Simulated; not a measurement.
# RbIr3: from a guess to a relaxed structure, part 3 of 4

Where does this trial cell of RbIr3 go when cell and atoms are let free?

DFT PBE, scalar-relativistic, plane waves, PAW. Earlier steps stand in the parts before.

### 8 Coarse relaxation, continued (after the kick)

The last step of the unfinished run is taken as the new start.

Input file input.yaml:

```yaml
crystal:
  lattice:
    - [-4.5238300125, 0.0, 0.4729496931]
    - [0.727328698, 0.0, -5.1517651595]
    - [0.0, -7.351835693, 0.0]
  atoms:
    - { symbol: Rb, position: [0.8992839106, 0.9422815497, 0.2102093303] }
    - { symbol: Rb, position: [0.8992839106, 0.9422815497, 0.7897906697] }
    - { symbol: Ir, position: [0.6869563827, 0.3750092581, 0.0] }
    - { symbol: Ir, position: [0.3930646348, 0.9450062496, 0.5] }
    - { symbol: Ir, position: [0.2233264328, 0.5211249673, 0.0] }
    - { symbol: Ir, position: [0.99258853, 0.5001354417, 0.5] }
    - { symbol: Ir, position: [0.4571341865, 0.3895713431, 0.3228729792] }
    - { symbol: Ir, position: [0.4571341865, 0.3895713431, 0.6771270208] }
basis:
  ecutwfc: 420
kpoints:
  mp_grid: { grid: [4, 4, 4] }
hamiltonian:
  xc: pbe
scf:
  occupations: { method: gaussian, width: 0.1 }
  lower_state_search: "off"
output:
  forces: true
  stress: true
  eigenvalues: true
relax:
  adjacent_minimum: "off"
  f_tol: 0.04
  max_steps: 70
  cell: { stress_tol: 0.4 }
```

Launch:

```
$ dft run input.yaml --threads 1 --pin off --max-ram 2048MiB --backend cpu --events-out ev --progress --plain --runs-dir out
```

Log:

```text
Warning: RAYON_NUM_THREADS=1 ignored (pool sized by the plan → 1); use --threads N
Engine: dft, x86_64-unknown-linux-gnu
Pseudopotentials: kind: paw
Pseudopotential: Rb, paw, valence charge 9, recommended cutoff 420 eV (normal), Rb.paw
Pseudopotential: Ir, paw, valence charge 17, recommended cutoff 420 eV (normal), Ir.paw
Functional definition: PBE
  parameter kappa = 0.804
  parameter beta = 0.06672455060314922
  exchange = pbe_x(kappa = kappa, mu = beta*pi^2/3)
  correlation = pbe_c(beta = beta)
Crystal: 8 atoms, lattice volume = 168.811 Å³
Basis set: ecut = 420 eV, 3293 PW (Γ), exchange–correlation on 64×72×100 points (8 copies of the dense FFT grid, shifted against one another)
Bands: 72, of which v1, the nominal top of the filled ones, is band 60 counted from 1 (59 counted from 0)
Symmetry: 2 space group operations
Space group: Pm (ITA 6), of the structure as read, at distance tolerance 5.5e-5 Å
k-points: 30 of 64 (time reversal used)
Non-local potential: Rb, projectors of the file, l = 0: 3, l = 1: 2, l = 2: 2
Non-local potential: Ir, projectors of the file, l = 0: 3, l = 1: 2, l = 2: 2, l = 3: 1
PAW form: soft (Blöchl's): semilocal exchange-correlation on the pseudo side does not see the compensation charge
PAW one-centre angular grid: Rb, 110 points (default); XC on 64 Gauss nodes
PAW one-centre angular grid: Ir, 590 points (default); XC on 64 Gauss nodes
Initial density: superposition of atomic densities (neutral atoms: chi_scale 0, normalization atom), corrected by the library's trained network
Initial wavefunctions: pseudopotential atomic-orbital guess
Functional: x = pbe(κ = 0.804, μ = 0.2195149727645171), c = pbe(β = 0.06672455060314922)
SCF iter   1: F=—  HF=-78139.220818 eV  |F-HF|=—  |Δ(HF+E_count)|=         —  Δρ=1.24e-2  dr2=3.09e-1  ethr=1.77e-3  ⟨swp⟩=6.2  Hψ=8022  notcnv=0  defer=8
preconditioner: auto → LDOS  [metal: Δε(μ)=0.002 eV  Ē_g=6.500 eV  σ=0.100 eV  W_gap=0.01  n_scr=46 (ndim 8)  ℏωp=23.6 eV  f_vac=0.011  D(μ)=8.59/eV (n_scr^D=82)  β→1.0]
SCF iter   2: F=—  HF=-78139.208398 eV  |F-HF|=—  |Δ(HF+E_count)|=   1.24e-2  Δρ=5.18e-3  dr2=3.71e-2  ethr=2.57e-4  ⟨swp⟩=2.9  Hψ=3943  notcnv=0  defer=62
SCF iter   3: F=—  HF=-78139.200273 eV  |F-HF|=—  |Δ(HF+E_count)|=   8.12e-3  Δρ=1.90e-3  dr2=9.70e-3  ethr=3.09e-5  ⟨swp⟩=2.0  Hψ=3519  notcnv=0  defer=62
SCF iter   4: F=—  HF=-78139.198501 eV  |F-HF|=—  |Δ(HF+E_count)|=   1.77e-3  Δρ=6.85e-4  dr2=1.20e-3  ethr=8.08e-6  ⟨swp⟩=2.0  Hψ=2976  notcnv=0  defer=62
SCF iter   5: F=—  HF=-78139.198334 eV  |F-HF|=—  |Δ(HF+E_count)|=   1.66e-4  Δρ=2.11e-4  dr2=1.42e-4  ethr=1.00e-6  ⟨swp⟩=2.1  Hψ=2878  notcnv=0  defer=62
SCF iter   6: F=—  HF=-78139.198317 eV  |F-HF|=—  |Δ(HF+E_count)|=   1.76e-5  Δρ=6.11e-5  dr2=1.21e-5  ethr=1.19e-7  ⟨swp⟩=2.5  Hψ=2772  notcnv=0  defer=62
SCF iter   7: F=—  HF=-78139.198205 eV  |F-HF|=—  |Δ(HF+E_count)|=   1.12e-4  Δρ=2.18e-5  dr2=1.32e-6  ethr=1.00e-8  ⟨swp⟩=2.0  Hψ=3056  notcnv=0  defer=62
SCF iter   8: F=—  HF=-78139.198205 eV  |F-HF|=—  |Δ(HF+E_count)|=   1.94e-8  Δρ=8.46e-6  dr2=1.64e-7  ethr=1.10e-9  ⟨swp⟩=2.0  Hψ=2840  notcnv=0  defer=62
SCF iter   9: F=-78139.198205 eV  HF=-78139.198205 eV  |F-HF|=1.04e-8  |Δ(HF+E_count)|=   1.54e-8  Δρ=2.53e-6  dr2=1.50e-8  ethr=8.33e-11  ⟨swp⟩=9.0  Hψ=7527  notcnv=0
SCF 1 converged in 9 iterations: F = -78139.198205 eV  dr2 = 1.50e-8
relax step   1: F+E_penalty+E_count = -78139.19820480 eV  Δ(F+E_penalty+E_count) = +0.000e0 eV  max|allowed force component| = 1.366e-1 eV/Å  Δτ_max = 0.0000 Å  P = +0.711 GPa  Ω = 168.811 Å³  (9 SCF iters, dr2 threshold 1.00e-7 eV, accepted)
Crystal: 8 atoms, lattice volume = 171.425 Å³
Basis set: ecut = 420 eV, 3337 PW (Γ), exchange–correlation on 64×72×100 points (8 copies of the dense FFT grid, shifted against one another)
Initial density: handed on by an earlier stage of this run
Initial wavefunctions: those handed on with the density
iter 1 solved again at ethr=1.02e-4 eV; its pass at ethr=3.10e-3 eV (dr2=1.22e-1 eV) is discarded
SCF iter   1: F=—  HF=-78139.244457 eV  |F-HF|=—  |Δ(HF+E_count)|=         —  Δρ=6.13e-3  dr2=1.23e-1  ethr=1.02e-4  ⟨swp⟩=1.1  Hψ=9325  notcnv=0
preconditioner: auto → LDOS  [metal: Δε(μ)=0.014 eV  Ē_g=6.446 eV  σ=0.100 eV  W_gap=0.08  n_scr=44 (ndim 8)  ℏωp=23.4 eV  f_vac=0.015  D(μ)=10.24/eV (n_scr^D=102)  β→1.0]
SCF iter   2: F=—  HF=-78139.236923 eV  |F-HF|=—  |Δ(HF+E_count)|=   7.53e-3  Δρ=2.13e-3  dr2=1.11e-2  ethr=1.02e-4  ⟨swp⟩=1.0  Hψ=2160  notcnv=0
SCF iter   3: F=—  HF=-78139.236478 eV  |F-HF|=—  |Δ(HF+E_count)|=   4.45e-4  Δρ=1.33e-3  dr2=4.77e-3  ethr=9.25e-6  ⟨swp⟩=2.0  Hψ=3768  notcnv=0
SCF iter   4: F=—  HF=-78139.235379 eV  |F-HF|=—  |Δ(HF+E_count)|=   1.10e-3  Δρ=3.87e-4  dr2=5.35e-4  ethr=3.97e-6  ⟨swp⟩=2.0  Hψ=3314  notcnv=0
SCF iter   5: F=—  HF=-78139.235167 eV  |F-HF|=—  |Δ(HF+E_count)|=   2.11e-4  Δρ=1.43e-4  dr2=6.96e-5  ethr=4.46e-7  ⟨swp⟩=2.0  Hψ=3080  notcnv=0
SCF iter   6: F=—  HF=-78139.235162 eV  |F-HF|=—  |Δ(HF+E_count)|=   5.55e-6  Δρ=4.68e-5  dr2=7.36e-6  ethr=5.80e-8  ⟨swp⟩=2.2  Hψ=2537  notcnv=0
SCF iter   7: F=—  HF=-78139.235161 eV  |F-HF|=—  |Δ(HF+E_count)|=   4.43e-7  Δρ=1.86e-5  dr2=1.19e-6  ethr=6.13e-9  ⟨swp⟩=2.2  Hψ=2789  notcnv=0
SCF iter   8: F=-78139.235161 eV  HF=-78139.235161 eV  |F-HF|=9.18e-8  |Δ(HF+E_count)|=   5.71e-8  Δρ=6.50e-6  dr2=1.12e-7  ethr=6.67e-10  ⟨swp⟩=3.4  Hψ=5904  notcnv=0
SCF 2 converged in 8 iterations: F = -78139.235161 eV  dr2 = 1.12e-7
relax step   2: F+E_penalty+E_count = -78139.23516122 eV  Δ(F+E_penalty+E_count) = -3.696e-2 eV  max|allowed force component| = 1.896e-1 eV/Å  Δτ_max = 0.0290 Å  P = -0.522 GPa  Ω = 171.425 Å³  energy of the carried Pulay correction = -6.942e-4 eV  (8 SCF iters, dr2 threshold 8.00e-7 eV, accepted)
Crystal: 8 atoms, lattice volume = 172.106 Å³
Basis set: ecut = 420 eV, 3371 PW (Γ), exchange–correlation on 64×72×100 points (8 copies of the dense FFT grid, shifted against one another)
iter 1 solved again at ethr=6.89e-5 eV; its pass at ethr=3.10e-3 eV (dr2=8.27e-2 eV) is discarded
SCF iter   1: F=—  HF=-78139.269876 eV  |F-HF|=—  |Δ(HF+E_count)|=         —  Δρ=5.50e-3  dr2=8.30e-2  ethr=6.89e-5  ⟨swp⟩=1.2  Hψ=9767  notcnv=0
preconditioner: auto → LDOS  [metal: Δε(μ)=0.016 eV  Ē_g=6.463 eV  σ=0.100 eV  W_gap=0.09  n_scr=44 (ndim 8)  ℏωp=23.3 eV  f_vac=0.015  D(μ)=11.31/eV (n_scr^D=116)  β→1.0]
SCF iter   2: F=—  HF=-78139.265332 eV  |F-HF|=—  |Δ(HF+E_count)|=   4.54e-3  Δρ=2.60e-3  dr2=1.86e-2  ethr=6.89e-5  ⟨swp⟩=2.1  Hψ=3076  notcnv=0
SCF iter   3: F=—  HF=-78139.263389 eV  |F-HF|=—  |Δ(HF+E_count)|=   1.94e-3  Δρ=1.52e-3  dr2=8.81e-3  ethr=1.55e-5  ⟨swp⟩=2.0  Hψ=3565  notcnv=0
SCF iter   4: F=—  HF=-78139.261606 eV  |F-HF|=—  |Δ(HF+E_count)|=   1.78e-3  Δρ=5.05e-4  dr2=9.20e-4  ethr=7.35e-6  ⟨swp⟩=2.0  Hψ=3086  notcnv=0
SCF iter   5: F=—  HF=-78139.261522 eV  |F-HF|=—  |Δ(HF+E_count)|=   8.41e-5  Δρ=2.02e-4  dr2=1.27e-4  ethr=7.67e-7  ⟨swp⟩=2.9  Hψ=3216  notcnv=0
SCF iter   6: F=—  HF=-78139.261398 eV  |F-HF|=—  |Δ(HF+E_count)|=   1.24e-4  Δρ=5.44e-5  dr2=8.47e-6  ethr=1.05e-7  ⟨swp⟩=2.7  Hψ=3246  notcnv=0
SCF iter   7: F=—  HF=-78139.261398 eV  |F-HF|=—  |Δ(HF+E_count)|=   3.21e-7  Δρ=1.96e-5  dr2=1.45e-6  ethr=7.06e-9  ⟨swp⟩=2.3  Hψ=2742  notcnv=0
SCF iter   8: F=-78139.261398 eV  HF=-78139.261398 eV  |F-HF|=8.95e-8  |Δ(HF+E_count)|=   1.56e-8  Δρ=5.99e-6  dr2=1.12e-7  ethr=6.67e-10  ⟨swp⟩=3.7  Hψ=6048  notcnv=0
SCF 3 converged in 8 iterations: F = -78139.261398 eV  dr2 = 1.12e-7
relax step   3: F+E_penalty+E_count = -78139.26139754 eV  Δ(F+E_penalty+E_count) = -2.624e-2 eV  max|allowed force component| = 1.883e-1 eV/Å  Δτ_max = 0.0369 Å  P = -0.213 GPa  Ω = 172.106 Å³  energy of the carried Pulay correction = -8.732e-4 eV  (8 SCF iters, dr2 threshold 8.00e-7 eV, accepted)
[... 14 lines left out ...]
relax step   4: F+E_penalty+E_count = -78139.37936689 eV  Δ(F+E_penalty+E_count) = -1.180e-1 eV  max|allowed force component| = 6.469e-1 eV/Å  Δτ_max = 0.1413 Å  P = +0.333 GPa  Ω = 175.544 Å³  energy of the carried Pulay correction = -1.766e-3 eV  (9 SCF iters, dr2 threshold 8.00e-7 eV, accepted)
[... 13 lines left out ...]
relax step   5: F+E_penalty+E_count = -78139.54118707 eV  Δ(F+E_penalty+E_count) = -1.618e-1 eV  max|allowed force component| = 7.243e-1 eV/Å  Δτ_max = 0.1938 Å  P = -0.089 GPa  Ω = 178.837 Å³  energy of the carried Pulay correction = -2.605e-3 eV  (8 SCF iters, dr2 threshold 8.00e-7 eV, accepted)
[... 12 lines left out ...]
relax step   6: F+E_penalty+E_count = -78139.63436374 eV  Δ(F+E_penalty+E_count) = -9.318e-2 eV  max|allowed force component| = 2.601e-1 eV/Å  Δτ_max = 0.0967 Å  P = +0.181 GPa  Ω = 179.708 Å³  energy of the carried Pulay correction = -2.824e-3 eV  (7 SCF iters, dr2 threshold 8.00e-7 eV, accepted)
Crystal: 8 atoms, lattice volume = 181.890 Å³
Basis set: ecut = 420 eV, 3541 PW (Γ), exchange–correlation on 64×72×100 points (8 copies of the dense FFT grid, shifted against one another)
iter 1 solved again at ethr=1.74e-4 eV; its pass at ethr=3.10e-3 eV (dr2=2.09e-1 eV) is discarded
SCF iter   1: F=—  HF=-78139.550125 eV  |F-HF|=—  |Δ(HF+E_count)|=         —  Δρ=1.24e-2  dr2=2.12e-1  ethr=1.74e-4  ⟨swp⟩=2.1  Hψ=10353  notcnv=0
preconditioner: auto → LDOS  [metal: Δε(μ)=0.016 eV  Ē_g=6.540 eV  σ=0.100 eV  W_gap=0.09  n_scr=52 (ndim 8)  ℏωp=22.7 eV  f_vac=0.041  D(μ)=6.78/eV (n_scr^D=52)  β→1.0]
SCF iter   2: F=—  HF=-78139.538975 eV  |F-HF|=—  |Δ(HF+E_count)|=   1.11e-2  Δρ=6.57e-3  dr2=1.20e-1  ethr=1.74e-4  ⟨swp⟩=2.2  Hψ=4203  notcnv=0
SCF iter   3: F=—  HF=-78139.504144 eV  |F-HF|=—  |Δ(HF+E_count)|=   3.48e-2  Δρ=1.47e-3  dr2=7.69e-3  ethr=1.00e-4  ⟨swp⟩=2.1  Hψ=3803  notcnv=0  defer=5
SCF iter   4: F=—  HF=-78139.502303 eV  |F-HF|=—  |Δ(HF+E_count)|=   1.84e-3  Δρ=3.98e-4  dr2=3.58e-4  ethr=6.41e-6  ⟨swp⟩=2.1  Hψ=3258  notcnv=0  defer=5
SCF iter   5: F=—  HF=-78139.502123 eV  |F-HF|=—  |Δ(HF+E_count)|=   1.80e-4  Δρ=1.28e-4  dr2=5.12e-5  ethr=2.99e-7  ⟨swp⟩=2.0  Hψ=3555  notcnv=0  defer=5
SCF iter   6: F=—  HF=-78139.502129 eV  |F-HF|=—  |Δ(HF+E_count)|=   6.32e-6  Δρ=4.65e-5  dr2=4.54e-6  ethr=4.27e-8  ⟨swp⟩=2.0  Hψ=2966  notcnv=0  defer=5
SCF iter   7: F=-78139.502130 eV  HF=-78139.502130 eV  |F-HF|=2.89e-7  |Δ(HF+E_count)|=   1.61e-6  Δρ=1.56e-5  dr2=5.74e-7  ethr=6.67e-10  ⟨swp⟩=5.6  Hψ=8253  notcnv=0
SCF 7 converged in 7 iterations: F = -78139.502130 eV  dr2 = 5.74e-7
relax step   7: F+E_penalty+E_count = -78139.50213020 eV  Δ(F+E_penalty+E_count) = +1.322e-1 eV  max|allowed force component| = 1.248e0 eV/Å  Δτ_max = 0.1207 Å  P = +0.496 GPa  Ω = 181.890 Å³  energy of the carried Pulay correction = -3.369e-3 eV  (7 SCF iters, dr2 threshold 8.00e-7 eV, rejected (line search))
Step cancelled. What follows is not a result of the run: it is the report of the last solve that finished, which converged after 7 SCF iterations.
Free energy (F): -78139.502130 eV
Harris-Foulkes:  -78139.502130 eV  (|F-HF|=2.89e-7)
Internal energy: -78139.468485 eV  (E = F + TS)
E sigma→0 (E₀):  -78139.485307 eV
Entropy (-TS):   -0.033646 eV (-4.206 meV/atom)
Fermi energy:    13.163202 eV
--- Per-component energies (eV) ---
  E_band       = -1662.053546
  E_kinetic    = 4113.267745
  E_local      = -13734.803018  (includes V_loc(G=0)·N_el)
  E_nonlocal   = 795.204053
  E_hartree    = 5348.068673
  E_xc         = -1860.471955
  E_vxc        = -2062.571891  (∫ρ·V_xc dr)
  E_paw        = -60578.839981  (= ΣΔE_a)
  E_vpaw       = -1469.299565  (= ΣTr[D̂ρ^β])
  E_aug_tail   = 0.001209  (compensation charges beyond the density's cutoff)
  E_ewald      = -12221.895211
  E_smearing   = -0.033646  (= −TS)
  E_closure    = 0.000000  (closes the sum)
  Σ components = -78139.502130   (vs F -78139.502130, Δ=0.00e0)
--- Forces (eV/Å), atoms counted from 1 ---
  atom   1  Rb    -0.05484524    -0.07315162    -0.13982487
  atom   2  Rb    -0.05484524     0.07315162    -0.13982487
  atom   3  Ir    -0.15090636     0.00000000     1.23766229
  atom   4  Ir    -0.08882680     0.00000000     0.61211502
  atom   5  Ir     0.26524578    -0.00000000    -1.24829075
  atom   6  Ir     0.11900423     0.00000000    -0.17382191
  atom   7  Ir    -0.01738098    -0.05116067    -0.07353876
  atom   8  Ir    -0.01738098     0.05116067    -0.07353876
  max |Σ_I F_I| component: 9.37e-4 eV/Å
--- Stress (GPa, compression-positive) ---
        1.569975       0.000000       0.868801
        0.000000       1.212468      -0.000000
        0.868797      -0.000000      -1.414371
  P = ⅓ Tr σ = 0.4560 GPa (4.560 kbar)
--- Band table (eV; the first three rows and the last of 30) ---
  k-point 0: bands = ["-78.9462", "-78.9140", "-78.8115", "-78.7450", "-78.5942", "-78.2286", "-36.7502", "-36.2592", "-36.0833", "-35.9303", "-35.8514", "-35.8026", "-35.6433", "-35.6064", "-35.5781", "-35.4739", "-35.3883", "-35.3689", "-35.3472", "-35.3031", "-35.2561", "-35.1681", "-34.9880", "-34.7831", "-13.0766", "-12.8384", "1.7605", "2.5671", "2.7441", "2.8347", "2.9275", "3.5102", "5.5516", "7.1951", "7.7729", "8.0070", "8.4516", "8.9157", "9.2327", "9.3516", "9.7569", "9.7902", "10.0319", "10.1156", "10.2641", "10.4782", "10.8787", "11.0237", "11.0379", "11.2986", "11.3592", "11.5547", "11.7621", "11.9047", "12.0753", "12.0978", "12.4572", "12.5532", "12.8630", "12.8688", "13.3900", "14.0199", "14.0369", "14.2243", "14.6472", "14.7016", "15.4274", "16.6368", "17.3902", "17.6992", "18.0607", "18.7170"]
  k-point 1: bands = ["-78.9444", "-78.9164", "-78.8109", "-78.7450", "-78.5942", "-78.2286", "-36.7414", "-36.3369", "-36.0021", "-35.9311", "-35.8292", "-35.7996", "-35.6454", "-35.6075", "-35.5865", "-35.4904", "-35.3929", "-35.3781", "-35.3447", "-35.3026", "-35.2564", "-35.1667", "-34.9881", "-34.7831", "-13.0683", "-12.8474", "1.8790", "2.5820", "2.7291", "2.8186", "2.9420", "3.3214", "5.7800", "6.9496", "7.6398", "8.0762", "8.5943", "8.8088", "9.3442", "9.4328", "9.6410", "9.9008", "10.0605", "10.1519", "10.2004", "10.3344", "10.5555", "10.6938", "11.0731", "11.3208", "11.5631", "11.6325", "11.7229", "11.9536", "12.1032", "12.3518", "12.4678", "12.5419", "12.6756", "12.9754", "13.3061", "13.9978", "14.2200", "14.5395", "14.7926", "14.9198", "15.7338", "16.6736", "16.9055", "17.4397", "18.1005", "18.4644"]
  k-point 2: bands = ["-78.9421", "-78.9193", "-78.8103", "-78.7450", "-78.5942", "-78.2286", "-36.7313", "-36.3894", "-35.9800", "-35.8829", "-35.8412", "-35.7614", "-35.6612", "-35.6289", "-35.5497", "-35.5392", "-35.3952", "-35.3842", "-35.3420", "-35.3023", "-35.2568", "-35.1654", "-34.9882", "-34.7830", "-13.0592", "-12.8572", "2.0329", "2.5991", "2.7184", "2.7988", "2.9476", "3.1082", "6.3057", "6.3724", "7.6971", "8.1822", "8.3492", "8.8464", "9.2377", "9.5819", "9.7974", "9.8079", "10.0036", "10.0598", "10.1325", "10.4279", "10.6899", "10.7344", "11.0207", "11.1585", "11.3073", "11.7258", "11.7954", "11.8894", "12.1027", "12.4219", "12.5559", "12.6237", "12.7640", "12.9245", "13.1373", "14.0516", "14.1149", "14.6646", "15.1125", "15.7704", "16.0021", "16.4155", "16.8987", "17.1571", "17.3999", "19.1741"]
  k-point 29: bands = ["-78.9414", "-78.9177", "-78.7916", "-78.7457", "-78.6151", "-78.2286", "-36.3756", "-36.2184", "-36.0414", "-36.0068", "-35.8070", "-35.7645", "-35.7494", "-35.7149", "-35.6452", "-35.5246", "-35.5234", "-35.4224", "-35.3685", "-35.2931", "-35.2584", "-35.1251", "-34.9892", "-34.7838", "-13.0544", "-12.8475", "2.0389", "2.5604", "2.5800", "2.6885", "2.8209", "3.2326", "6.7486", "7.9579", "8.0708", "8.3836", "8.6551", "8.7629", "8.8446", "9.0152", "9.5724", "9.6080", "10.0288", "10.1612", "10.2167", "10.3381", "10.6255", "11.1005", "11.1005", "11.2722", "11.3798", "11.4799", "11.6191", "11.9406", "12.2653", "12.3279", "12.5183", "12.5245", "12.8793", "13.0069", "13.3886", "13.4551", "14.0125", "14.0566", "14.0950", "14.4691", "15.0797", "16.7917", "17.2244", "17.3213", "18.0344", "18.3097"]
End of that report.
Error: SIGTERM received: cancelled by the caller after 7 completed ionic steps
```

Run time: 1.9 min. Hardware: 1 thread of Intel Xeon 6975P-C (Granite Rapids), shared host.

It was stopped at the time limit.

[end of part 3 of 4]
